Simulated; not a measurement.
# SiGeP (quartet): inputs that go wrong at a displaced geometry (v2)

2 inputs are run for SiGeP (quartet) as typed; the log has to tell whether the result can be used and what must change.

Method: the settings change from run to run; program: unnamed code, Gaussian basis.

43 further runs of the same task are left out: 35 that didn't finish, 8 set aside as unsound or not needed.

## Step 1: The system

The geometry is a PBE0/def2-TZVP stationary point (not a proven minimum) with its atoms shifted at random (size 0.100 Å). No spin-orbit coupling is included. 

3 atoms, charge 0, spin multiplicity 4.

Atoms are counted from 1 here; the program's logs count them from 0.

Bond lengths: P1–Ge2 2.437 Å, P1–Si3 2.270 Å, Ge2–Si3 2.265 Å. Angles: Ge2–P1–Si3 57.4°, P1–Ge2–Si3 57.6°, P1–Si3–Ge2 65.0°.

## Step 2: Try 1

The input, in.yaml:

```yaml
crystal:
  periodic: [false, false, false]
  atoms:
    - {symbol: P, position_ang: [0.109758, 0.881480, 1.397816]}
    - {symbol: Ge, position_ang: [-0.055116, 0.131912, -0.915606]}
    - {symbol: Si, position_ang: [0.021505, -1.313305, 0.826547]}
basis:
  gaussian: {orbitals: cc-pVDZ}
magnetization: {spin_polarized: false, initial_magnetization: 3}
hamiltonian: {pseudopotentials: {relativity: none}}
correlation: {method: mp2, frozen_orbitals: {P: 20}}
accuracy: high
scf: {lower_state_search: off}
```

On the command line:

```sh
dft run in.yaml --threads 1 --pin off --events-out ev --progress --plain --max-ram 2393MiB
```

Standard output:

```text
Functional definition: HF
  name "HF"
  cite "Fock, Z. Phys. 61, 126 (1930) doi:10.1007/BF01340294"
  parent pbe
  exchange = exact_x
  correlation = 0
these checks for a lower state are left out or cut short: stability, starts, cluster_reference, orbital_swaps, neighbouring_geometries, increment
Error: "frozen_orbitals" has no count for Ge
```

Wall time 0.09 s (1 thread of AMD EPYC, shared host).

What is wrong: The run was refused. The frozen-orbital counts are incomplete or too large. Cure: leave frozen_orbitals out, or give each element a count that its core has.

## Step 3: Try 2

The input, in.yaml:

```yaml
crystal:
  periodic: [false, false, false]
  atoms:
    - {symbol: P, position_ang: [0.109758, 0.881480, 1.397816]}
    - {symbol: Ge, position_ang: [-0.055116, 0.131912, -0.915606]}
    - {symbol: Si, position_ang: [0.021505, -1.313305, 0.826547]}
basis:
  gaussian: {orbitals: cc-pVDZ, point_charges: [{charge: 1.00, position_ang: [4.306, 0.389, -0.577]}]}
magnetization: {spin_polarized: false, initial_magnetization: 3}
hamiltonian: {xc: {name: PBE0}, pseudopotentials: {relativity: none}}
correlation: {method: full_ci, electrons: outside_noble_gas}
```

The command is unchanged.

Standard output:

```text
Error: YAML parse error: error: line 11 column 23: unknown variant `full_ci`, expected one of mp2, rpa, ccsd, ccsd_t, bccd, bccd_t, ccsdt, ccsdt_q, ccsdt_q_b, ccsdtq, fci, sc_nevpt2, fic_nevpt4_sd, fic_mrcisd_q, fic_mrcisd_q_relaxed
  --> <input>:11:23
   |
 9 | magnetization: {spin_polarized: false, initial_magnetization: 3}
10 | hamiltonian: {xc: {name: PBE0}, pseudopotentials: {relativity: none}}
11 | correlation: {method: full_ci, electrons: outside_noble_gas}
   |                       ^ unknown variant `full_ci`, expected one of mp2, rpa, ccsd, ccsd_t, bccd, bccd_t, ccsdt, ccsdt_q, ccsdt_q_b, ccsdtq, fci, sc_nevpt2, fic_nevpt4_sd, fic_mrcisd_q, fic_mrcisd_q_relaxed
```

It took 0.03 s on 1 thread of AMD EPYC, shared host.

**Diagnosis.** The run was refused. The method's name isn't one that the program knows. Cure: name one from the list in the message.

## Step 4: Summary

```tsv
try	level	ended	cause	time
1	MP2 on ROHF/cc-pVDZ	refused	the frozen-orbital counts are incomplete or too large	0.09 s
2	'full_ci'/cc-pVDZ	refused	the method's name isn't one that the program knows	0.03 s
```

2 refused.
